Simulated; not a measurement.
# HfO2: interstitial Li

Aim: put interstitial Li into a supercell of HfO2 (Pca2_1 host), relax it, and see where its spin, its levels and any extra charge sit.

Method: DFT PBE, scalar-relativistic, plane waves, PAW.

## Step 1: Starting point

The structure is orthorhombic, space group Pca2_1 (No. 29). Conventional cell: a = 5.219 Å, b = 5.005 Å, c = 5.033 Å, α = 90.00°, β = 90.00°, γ = 90.00°. Around Hf (site symmetry 1) lie 7 O at 2.02 to 2.23 Å. Around O (site symmetry 1) lie 3 Hf at 2.02 to 2.13 Å. O (site symmetry 1) is surrounded by 4 Hf at 2.11 to 2.23 Å.

As a file:

```
Hf O
1.0
    -5.21946    5.00476    5.03268
     5.21946   -5.00476    5.03268
     5.21946    5.00476   -5.03268
Hf O
16 32
Cartesian
  0.1723 1.3387 1.2151
  0.1723 1.3387 6.2478
  0.1723 6.3434 1.2151
  5.3917 1.3387 1.2151
  2.4375 1.3387 -1.3013
  2.4375 1.3387 3.7314
  2.4375 6.3434 -1.3013
  7.6569 1.3387 -1.3013
  -2.4375 3.6661 6.2478
  2.7820 -1.3387 6.2478
  2.7820 3.6661 1.2151
  2.7820 3.6661 6.2478
  -0.1723 3.6661 3.7314
  5.0472 -1.3387 3.7314
  5.0472 3.6661 -1.3012
  5.0472 3.6661 3.7314
  1.9201 0.3571 1.9087
  1.9201 0.3571 6.9414
  1.9201 5.3619 1.9087
  7.1396 0.3571 1.9087
  -4.5298 5.3619 4.4251
  0.6896 0.3571 4.4251
  0.6896 5.3619 -0.6076
  0.6896 5.3619 4.4251
  -1.3886 2.3028 2.4776
  -1.3886 2.3028 7.5102
  -1.3886 7.3075 2.4776
  3.8308 2.3028 2.4776
  -1.2211 2.3028 4.9939
  3.9984 -2.7020 4.9939
  3.9984 2.3028 -0.0388
  3.9984 2.3028 4.9939
  1.3886 2.7020 -0.0388
  1.3886 2.7020 4.9939
  1.3886 7.7068 -0.0388
  6.6081 2.7020 -0.0388
  1.2211 2.7020 2.4776
  6.4405 -2.3028 2.4776
  6.4405 2.7020 -2.5551
  6.4405 2.7020 2.4776
  -0.6896 4.6476 1.9087
  4.5298 -0.3571 1.9087
  4.5298 4.6476 -3.1240
  4.5298 4.6476 1.9087
  -1.9201 4.6476 4.4251
  3.2994 -0.3571 4.4251
  3.2994 4.6476 -0.6076
  3.2994 4.6476 4.4251
```

The runs take a perfect supercell of 48 atoms; the defect goes to fractional position (0.417, 0.000, 0.333).

## Step 2: The perfect supercell

input.yaml reads:

```yaml
crystal:
  lattice:
    - [-5.219463, 5.004764, 5.032685]
    - [5.219463, -5.004764, 5.032685]
    - [5.219463, 5.004764, -5.032685]
  atoms:
    - { symbol: Hf, position: [0.25446, 0.137223, 0.150243] }
    - { symbol: Hf, position: [0.75446, 0.637223, 0.150243] }
    - { symbol: Hf, position: [0.75446, 0.137223, 0.650243] }
    - { symbol: Hf, position: [0.25446, 0.637223, 0.650243] }
    - { symbol: Hf, position: [0.00446, 0.104217, 0.367237] }
    - { symbol: Hf, position: [0.50446, 0.604217, 0.367237] }
    - { symbol: Hf, position: [0.50446, 0.104217, 0.867237] }
    - { symbol: Hf, position: [0.00446, 0.604217, 0.867237] }
    - { symbol: Hf, position: [0.986981, 0.387223, 0.132763] }
    - { symbol: Hf, position: [0.486981, 0.887223, 0.132763] }
    - { symbol: Hf, position: [0.486981, 0.387223, 0.632763] }
    - { symbol: Hf, position: [0.986981, 0.887223, 0.632763] }
    - { symbol: Hf, position: [0.736981, 0.354217, 0.349757] }
    - { symbol: Hf, position: [0.236981, 0.854217, 0.349757] }
    - { symbol: Hf, position: [0.236981, 0.354217, 0.849757] }
    - { symbol: Hf, position: [0.736981, 0.854217, 0.849757] }
    - { symbol: O, position: [0.225311, 0.37357, 0.219614] }
    - { symbol: O, position: [0.725311, 0.87357, 0.219614] }
    - { symbol: O, position: [0.725311, 0.37357, 0.719614] }
    - { symbol: O, position: [0.225311, 0.87357, 0.719614] }
    - { symbol: O, position: [0.975311, 0.005697, 0.101741] }
    - { symbol: O, position: [0.475311, 0.505697, 0.101741] }
    - { symbol: O, position: [0.475311, 0.005697, 0.601741] }
    - { symbol: O, position: [0.975311, 0.505697, 0.601741] }
    - { symbol: O, position: [0.476205, 0.11312, 0.097033] }
    - { symbol: O, position: [0.976205, 0.61312, 0.097033] }
    - { symbol: O, position: [0.976205, 0.11312, 0.597033] }
    - { symbol: O, position: [0.476205, 0.61312, 0.597033] }
    - { symbol: O, position: [0.726205, 0.379172, 0.113084] }
    - { symbol: O, position: [0.226205, 0.879172, 0.113084] }
    - { symbol: O, position: [0.226205, 0.379172, 0.613084] }
    - { symbol: O, position: [0.726205, 0.879172, 0.613084] }
    - { symbol: O, position: [0.266088, 0.129172, 0.402967] }
    - { symbol: O, position: [0.766088, 0.629172, 0.402967] }
    - { symbol: O, position: [0.766088, 0.129172, 0.902967] }
    - { symbol: O, position: [0.266088, 0.629172, 0.902967] }
    - { symbol: O, position: [0.516088, 0.36312, 0.386916] }
    - { symbol: O, position: [0.016088, 0.86312, 0.386916] }
    - { symbol: O, position: [0.016088, 0.36312, 0.886916] }
    - { symbol: O, position: [0.516088, 0.86312, 0.886916] }
    - { symbol: O, position: [0.653956, 0.12357, 0.398259] }
    - { symbol: O, position: [0.153956, 0.62357, 0.398259] }
    - { symbol: O, position: [0.153956, 0.12357, 0.898259] }
    - { symbol: O, position: [0.653956, 0.62357, 0.898259] }
    - { symbol: O, position: [0.903956, 0.255697, 0.280386] }
    - { symbol: O, position: [0.403956, 0.755697, 0.280386] }
    - { symbol: O, position: [0.403956, 0.255697, 0.780386] }
    - { symbol: O, position: [0.903956, 0.755697, 0.780386] }
basis:
  ecutwfc: 420
  fft_grid_basis: typed
kpoints:
  mp_grid: { grid: [2, 2, 2] }
hamiltonian:
  xc: pbe
  pseudopotentials: { kind: paw }
scf:
  occupations: { method: gaussian, width: 0.05 }
output:
  forces: true
  stress: false
  eigenvalues: true
  bader: false
  write_density: true
  volumetric_format: npy
```

On the command line:

```
dft run input.yaml --threads 4 --pin off --max-ram 10240MiB --backend cpu --events-out ev --progress --plain --runs-dir out
```

Output (excerpt; [...] marks lines left out):

```text
Warning: the atoms were moved onto the symmetric positions of the space group found under crystal.symmetry.tolerance 1.0e-5 (fractional; no operation is sought that the atoms, as they stand in a round, miss by more than twice it, and no atom is moved by as much as it), and the run uses [...]
Warning: RAYON_NUM_THREADS=4 ignored (pool sized by the plan → 4); use --threads N
[...]
Pseudopotentials: kind: paw
Pseudopotential: Hf, paw, valence charge 26, recommended cutoff 420 eV (normal), Hf.paw
Pseudopotential: O, paw, valence charge 6, recommended cutoff 420 eV (normal), O.paw
Functional definition: PBE
[...]
Crystal: 48 atoms, lattice volume = 525.859 Å³
Basis set: ecut = 420 eV, 10293 PW (Γ), exchange–correlation on 120×120×120 points (8 copies of the dense FFT grid, shifted against one another)
[...]
SCF iter   8: F=-269784.980348 eV  HF=-269784.980348 eV  |F-HF|=1.02e-8  |Δ(HF+E_count)|=   1.09e-7  Δρ=3.67e-6  dr2=6.04e-8  ethr=1.64e-11  ⟨swp⟩=10.0  Hψ=8104  notcnv=0
[...]
SCF converged after 8 iterations
Free energy (F): -269784.980348 eV
[...]
E sigma→0 (E₀):  -269784.980348 eV
Fermi energy:    17.492845 eV
[...]
--- Forces (eV/Å), atoms counted from 1 ---
  atom   1  Hf    -0.05227608     0.02670283     0.08950222
  atom   2  Hf    -0.05227608     0.02670283     0.08950222
  atom   3  Hf    -0.05227608     0.02670283     0.08950222
  atom   4  Hf    -0.05227608     0.02670283     0.08950222
  atom   5  Hf     0.05227608     0.02670283     0.08950222
  atom   6  Hf     0.05227608     0.02670283     0.08950222
  atom   7  Hf     0.05227608     0.02670283     0.08950222
  atom   8  Hf     0.05227608     0.02670283     0.08950222
[...]
--- Band table (eV; the first three rows and the last of 5) ---
[...]
```

Wall time 40 s (4 threads of Arm Neoverse N1, shared host); peak memory 3.6 GiB.

## Step 3: Relaxing the defect cell

Atoms within 3.2 Å of the site are nudged at random by about 0.03 Å, and the nearest get small starting moments, so that symmetry and spin can break.

input.yaml reads:

```yaml
crystal:
  lattice:
    - [-5.219463, 5.004764, 5.032685]
    - [5.219463, -5.004764, 5.032685]
    - [5.219463, 5.004764, -5.032685]
  atoms:
    - { symbol: Hf, position: [0.2567232928, 0.1445431545, 0.1529052709] }
    - { symbol: Hf, position: [0.75446, 0.637223, 0.150243] }
    - { symbol: Hf, position: [0.7474350171, 0.1314938524, 0.6495925853] }
    - { symbol: Hf, position: [0.25446, 0.637223, 0.650243] }
    - { symbol: Hf, position: [0.00446, 0.104217, 0.367237] }
    - { symbol: Hf, position: [0.50446, 0.604217, 0.367237] }
    - { symbol: Hf, position: [0.50446, 0.104217, 0.867237] }
    - { symbol: Hf, position: [0.00446, 0.604217, 0.867237] }
    - { symbol: Hf, position: [0.986981, 0.387223, 0.132763] }
    - { symbol: Hf, position: [0.4829496456, 0.8819363483, 0.1303109595] }
    - { symbol: Hf, position: [0.486981, 0.387223, 0.632763] }
    - { symbol: Hf, position: [0.986981, 0.887223, 0.632763] }
    - { symbol: Hf, position: [0.736981, 0.354217, 0.349757] }
    - { symbol: Hf, position: [0.2425636374, 0.8587916213, 0.3501692096], spin: 0.5 }
    - { symbol: Hf, position: [0.236981, 0.354217, 0.849757] }
    - { symbol: Hf, position: [0.736981, 0.854217, 0.849757] }
    - { symbol: O, position: [0.225311, 0.37357, 0.219614] }
    - { symbol: O, position: [0.725311, 0.87357, 0.219614] }
    - { symbol: O, position: [0.725311, 0.37357, 0.719614] }
    - { symbol: O, position: [0.225311, 0.87357, 0.719614] }
    - { symbol: O, position: [0.975311, 0.005697, 0.101741] }
    - { symbol: O, position: [0.475311, 0.505697, 0.101741] }
    - { symbol: O, position: [0.4749703274, 0.0064007001, 0.601041076] }
    - { symbol: O, position: [0.975311, 0.505697, 0.601741] }
    - { symbol: O, position: [0.4741110497, 0.1137269751, 0.0960740836] }
    - { symbol: O, position: [0.976205, 0.61312, 0.097033] }
    - { symbol: O, position: [0.976205, 0.11312, 0.597033] }
    - { symbol: O, position: [0.476205, 0.61312, 0.597033] }
    - { symbol: O, position: [0.726205, 0.379172, 0.113084] }
    - { symbol: O, position: [0.2239547772, 0.8803378849, 0.1104532325], spin: 0.5 }
    - { symbol: O, position: [0.226205, 0.379172, 0.613084] }
    - { symbol: O, position: [0.726205, 0.879172, 0.613084] }
    - { symbol: O, position: [0.2654180228, 0.1227705564, 0.4055379063] }
    - { symbol: O, position: [0.766088, 0.629172, 0.402967] }
    - { symbol: O, position: [0.766088, 0.129172, 0.902967] }
    - { symbol: O, position: [0.266088, 0.629172, 0.902967] }
    - { symbol: O, position: [0.5177203822, 0.3666743244, 0.3910018548] }
    - { symbol: O, position: [0.016088, 0.86312, 0.386916] }
    - { symbol: O, position: [0.016088, 0.36312, 0.886916] }
    - { symbol: O, position: [0.516088, 0.86312, 0.886916] }
    - { symbol: O, position: [0.6524395072, 0.1225540029, 0.396054674], spin: 0.5 }
    - { symbol: O, position: [0.153956, 0.62357, 0.398259] }
    - { symbol: O, position: [0.153956, 0.12357, 0.898259] }
    - { symbol: O, position: [0.653956, 0.62357, 0.898259] }
    - { symbol: O, position: [0.903956, 0.255697, 0.280386] }
    - { symbol: O, position: [0.3993935318, 0.7599854856, 0.2809520376] }
    - { symbol: O, position: [0.403956, 0.255697, 0.780386] }
    - { symbol: O, position: [0.903956, 0.755697, 0.780386] }
    - { symbol: Li, position: [0.4125990323, -0.0040387587, 0.3313897003], spin: 0.5 }
magnetization:
  spin_polarized: true
basis:
  ecutwfc: 420
  fft_grid_basis: typed
kpoints:
  mp_grid: { grid: [2, 2, 2] }
hamiltonian:
  xc: pbe
  pseudopotentials: { kind: paw }
scf:
  occupations: { method: gaussian, width: 0.05 }
output:
  forces: true
  stress: false
  eigenvalues: false
  bader: false
  write_density: false
  volumetric_format: npy
  populations: true
relax:
  adjacent_minimum: "off"
  max_steps: 30
  f_tol: 0.05
```

On the command line:

```
dft run input.yaml --threads 4 --pin off --max-ram 10240MiB --backend cpu --events-out ev --progress --plain --runs-dir out
```

Output:

```text
settings of this run that can trade accuracy for cost: output.eigenvalues: false. Do not mix this run's numbers with those of runs without the same settings; the input reference describes each key
Warning: RAYON_NUM_THREADS=4 ignored (pool sized by the plan → 4); use --threads N
Engine: dft, aarch64-unknown-linux-gnu
Pseudopotentials: kind: paw
Pseudopotential: Hf, paw, valence charge 26, recommended cutoff 420 eV (normal), Hf.paw
Pseudopotential: O, paw, valence charge 6, recommended cutoff 420 eV (normal), O.paw
Pseudopotential: Li, paw, valence charge 3, recommended cutoff 420 eV (normal), Li.paw
Functional definition: PBE
  parameter kappa = 0.804
  parameter beta = 0.06672455060314922
  exchange = pbe_x(kappa = kappa, mu = beta*pi^2/3)
  correlation = pbe_c(beta = beta)
Crystal: 49 atoms, lattice volume = 525.859 Å³
Basis set: ecut = 420 eV, 10293 PW (Γ), exchange–correlation on 120×120×120 points (8 copies of the dense FFT grid, shifted against one another)
Bands: 368, of which v1, the nominal top of the filled ones, is band 306 counted from 1 (305 counted from 0)
Symmetry: 1 space group operations
Space group: P1 (ITA 1), of the structure as read, at distance tolerance 8.1e-5 Å
Magnetic group: BNS 1.1 (UNI 1), of the structure as read, at distance tolerance 8.1e-5 Å
k-points: 8
Non-local potential: Hf, projectors of the file, l = 0: 3, l = 1: 2, l = 2: 2, l = 3: 3
Non-local potential: O, projectors of the file, l = 0: 2, l = 1: 2, l = 2: 1
Non-local potential: Li, projectors of the file, l = 0: 3, l = 1: 2, l = 2: 1
PAW form: soft (Blöchl's): semilocal exchange-correlation on the pseudo side does not see the compensation charge
PAW one-centre angular grid: Hf, 590 points (default); XC on 64 Gauss nodes
PAW one-centre angular grid: O, 110 points (default); XC on 64 Gauss nodes
PAW one-centre angular grid: Li, 110 points (default); XC on 64 Gauss nodes
Initial density: superposition of atomic densities (chi_scale 0.1, normalization cell, long waves kept (reshape's long-wave potential 0.07 eV rms))
Starting moments: Σ|m| = 2 μB on 4 of 49 sites
Initial wavefunctions: pseudopotential atomic-orbital guess
Functional: x = pbe(κ = 0.804, μ = 0.2195149727645171), c = pbe(β = 0.06672455060314922)
SCF iter   1: F=—  HF=-269989.543614 eV  |F-HF|=—  |Δ(HF+E_count)|=         —  Δρ=4.70e-2 (↑4.70e-2 ↓4.45e-2)  dr2=4.28e1  dr2_m=3.23e-1  M=0.710 μB ∫|m|=0.861 μB  β_m=0.30  ethr=3.10e-3  ⟨swp⟩=5.8  Hψ=19004  notcnv=0  defer=348
Mixer restart at iter 1: flushing history
preconditioner: auto → Kerker (q_TF=auto, 2.797 Å⁻¹)  [metal: Δε(μ)=0.011 eV  Ē_g=19.009 eV  σ=0.050 eV  W_gap=0.12  n_scr=196 (ndim 8)  ℏωp=38.9 eV  f_vac=0.000  D(μ)=5.52/eV (n_scr^D=18)]
spin=Collinear: Kerker preconditioning applied to the charge; magnetization (m = ρ↑ − ρ↓) channel mixes plain (no charge-response kernel on spin).
SCF iter   2: F=—  HF=-269984.530582 eV  |F-HF|=—  |Δ(HF+E_count)|=    5.01e0  Δρ=3.18e-2 (↑3.18e-2 ↓3.11e-2)  dr2=2.25e1  dr2_m=1.93e-1  M=0.757 μB ∫|m|=0.859 μB  β_m=0.56  ethr=3.10e-3  ⟨swp⟩=3.0  Hψ=10699  notcnv=0  defer=900
SCF iter   3: F=—  HF=-269983.023936 eV  |F-HF|=—  |Δ(HF+E_count)|=    1.51e0  Δρ=1.28e-2 (↑1.23e-2 ↓1.28e-2)  dr2=5.82e0  dr2_m=1.83e-2  M=0.908 μB ∫|m|=0.952 μB  β_m=0.58  ethr=3.10e-3  ⟨swp⟩=2.2  Hψ=10867  notcnv=0  defer=897
SCF iter   4: F=—  HF=-269982.075235 eV  |F-HF|=—  |Δ(HF+E_count)|=   9.49e-1  Δρ=5.67e-3 (↑5.67e-3 ↓5.38e-3)  dr2=1.27e0  dr2_m=3.18e-3  M=0.965 μB ∫|m|=1.012 μB  β_m=0.73  ethr=9.52e-4  ⟨swp⟩=2.7  Hψ=11755  notcnv=0  defer=885
SCF iter   5: F=—  HF=-269982.250752 eV  |F-HF|=—  |Δ(HF+E_count)|=   1.76e-1  Δρ=3.25e-3 (↑3.25e-3 ↓2.45e-3)  dr2=3.62e-1  dr2_m=6.47e-3  M=0.911 μB ∫|m|=0.977 μB  β_m=0.83  ethr=2.08e-4  ⟨swp⟩=2.0  Hψ=10920  notcnv=0  defer=888
SCF iter   6: F=—  HF=-269982.268084 eV  |F-HF|=—  |Δ(HF+E_count)|=   1.73e-2  Δρ=1.88e-3 (↑1.88e-3 ↓1.35e-3)  dr2=9.01e-2  dr2_m=2.58e-3  M=0.735 μB ∫|m|=0.813 μB  β_m=0.90  ethr=5.92e-5  ⟨swp⟩=2.1  Hψ=11224  notcnv=0  defer=886
[... 125 lines left out ...]
    - { symbol: O, position: [0.22772870517031255, 0.8760378310277039, 0.7190078425030875] }
    - { symbol: O, position: [0.971639398128736, -0.001826506129232075, 0.10093375453094677] }
    - { symbol: O, position: [0.47449968203600246, 0.4977635344715944, 0.10127320593527421] }
    - { symbol: O, position: [0.4779545323523333, 0.007388975602871557, 0.5927724314966698] }
    - { symbol: O, position: [0.9753479665217502, 0.5083749805618811, 0.5985179041456152] }
    - { symbol: O, position: [0.47385765337105623, 0.11330200131899079, 0.09642099952367172] }
    - { symbol: O, position: [0.9662574308548285, 0.6063360054143614, 0.09027550179090305] }
    - { symbol: O, position: [0.9804594174616822, 0.10979229317821934, 0.5995392489391299] }
    - { symbol: O, position: [0.46992697355927293, 0.6160344006757114, 0.5952807247910236] }
    - { symbol: O, position: [0.7223998065486303, 0.37293864034854396, 0.1045779226845496] }
    - { symbol: O, position: [0.19896342789725224, 0.8592188289500617, 0.08401661897340251] }
    - { symbol: O, position: [0.2194423203365903, 0.3760779550044489, 0.6088219252992924] }
    - { symbol: O, position: [0.72114059619174, 0.8723519553509669, 0.6052434647182073] }
    - { symbol: O, position: [0.2664749158644515, 0.1274544944908168, 0.4046467745765331] }
    - { symbol: O, position: [0.7640114204961488, 0.6226297481601584, 0.3982093761680555] }
    - { symbol: O, position: [0.7687684339409449, 0.12468315923837452, 0.9014046256762702] }
    - { symbol: O, position: [0.26521196608301395, 0.6227397335925944, 0.8988792806112591] }
    - { symbol: O, position: [0.5198712250485344, 0.3577342730185801, 0.3943293208884503] }
    - { symbol: O, position: [0.013689764295679252, 0.8603855501724675, 0.38655240045119355] }
    - { symbol: O, position: [0.018309249206974132, 0.3636417898523526, 0.8906013045789409] }
    - { symbol: O, position: [0.5158780550461796, 0.8650445446828943, 0.8881946858649671] }
    - { symbol: O, position: [0.680970198374355, 0.1309704603865911, 0.40686874286155195] }
    - { symbol: O, position: [0.14823685500862943, 0.619359297115417, 0.39504744968947225] }
    - { symbol: O, position: [0.14512984788058847, 0.11715858090155395, 0.8955347845525194] }
    - { symbol: O, position: [0.6491200032477497, 0.6252031740730969, 0.899097165065791] }
    - { symbol: O, position: [0.9035418267805383, 0.2532953259655446, 0.27464887230581836] }
    - { symbol: O, position: [0.3928610750944114, 0.742408926732066, 0.26992075637776897] }
    - { symbol: O, position: [0.4009961857841605, 0.2548813741646518, 0.7790569374593985] }
    - { symbol: O, position: [0.887486882394158, 0.7425007540030009, 0.7673325944222203] }
    - { symbol: Li, position: [0.5116176552204877, 0.16207028811155227, 0.45372445764738323] }
--- Löwdin populations: 49 sites ---
  site symbol       q [e]    m [muB]
     0     Hf     24.6718    -0.1307
     1     Hf     24.5879    -0.0048
     2     Hf     24.6407    -0.0202
     3     Hf     24.5949    -0.0100
     4     Hf     24.5710    -0.0147
     5     Hf     24.5882    -0.0320
     6     Hf     24.5688    -0.0183
     7     Hf     24.6030    -0.0373
     8     Hf     24.5944    -0.0082
     9     Hf     24.6782    -0.2300
    10     Hf     24.6623    -0.0216
    11     Hf     24.5848    -0.0105
    12     Hf     24.6003    -0.0064
    13     Hf     24.7417    -0.2733
    14     Hf     24.5919    -0.0071
    15     Hf     24.5944    -0.0090
    16      O      6.6622    -0.0001
    17      O      6.6667    -0.0023
    18      O      6.7222    -0.0045
    19      O      6.6515     0.0002
    20      O      6.6586    -0.0033
    21      O      6.6562    -0.0014
    22      O      6.7059     0.0006
    23      O      6.6582    -0.0029
    24      O      6.6628    -0.0039
    25      O      6.6568    -0.0017
    26      O      6.6463    -0.0018
    27      O      6.6526    -0.0006
    28      O      6.6543    -0.0001
    29      O      6.6361    -0.0261
    30      O      6.6537    -0.0004
    31      O      6.6502     0.0003
    32      O      6.7017    -0.0023
    33      O      6.6537    -0.0011
    34      O      6.6521    -0.0003
    35      O      6.6662    -0.0046
    36      O      6.7155     0.0012
    37      O      6.6584    -0.0038
    38      O      6.6485    -0.0010
    39      O      6.6624    -0.0029
    40      O      6.7310    -0.0156
    41      O      6.6597    -0.0033
    42      O      6.6662    -0.0024
    43      O      6.6402    -0.0010
    44      O      6.6517    -0.0004
    45      O      6.6415     0.0027
    46      O      6.6545     0.0004
    47      O      6.6640    -0.0007
    48     Li      2.2918    -0.0242
  spilling = 0.002574 (of n_electrons = 611.000000)
settings of this run that can trade accuracy for cost: output.eigenvalues: false. Do not mix this run's numbers with those of runs without the same settings; the input reference describes each key
```

It took 64 min on 4 threads of Arm Neoverse N1, shared host; peak memory 5 GiB.

| step | energy from step 1 (eV) | largest force component (eV/Å) |
| --- | --- | --- |
| 1 | 0.000 | 14.207 |
| 2 | -2.280 | 7.077 |
| 3 | -3.591 | 2.133 |
| 4 | -4.085 | 1.185 |
| 5 | -4.391 | 0.880 |
| 6 | -4.692 | 0.601 |
| 7 | -4.906 | 0.413 |
| 8 | -5.069 | 0.236 |
| 9 | -5.047 | 0.617 |
| 10 | -5.113 | 0.086 |
| 11 | -5.119 | 0.090 |
| 12 | -5.160 | 0.229 |
| 13 | -4.729 | 1.532 |
| 14 | -5.097 | 0.811 |
| 15 | -5.190 | 0.067 |
| 16 | -5.195 | 0.058 |
| 17 | -5.196 | 0.025 |

(Continued in part 2 of 4.)
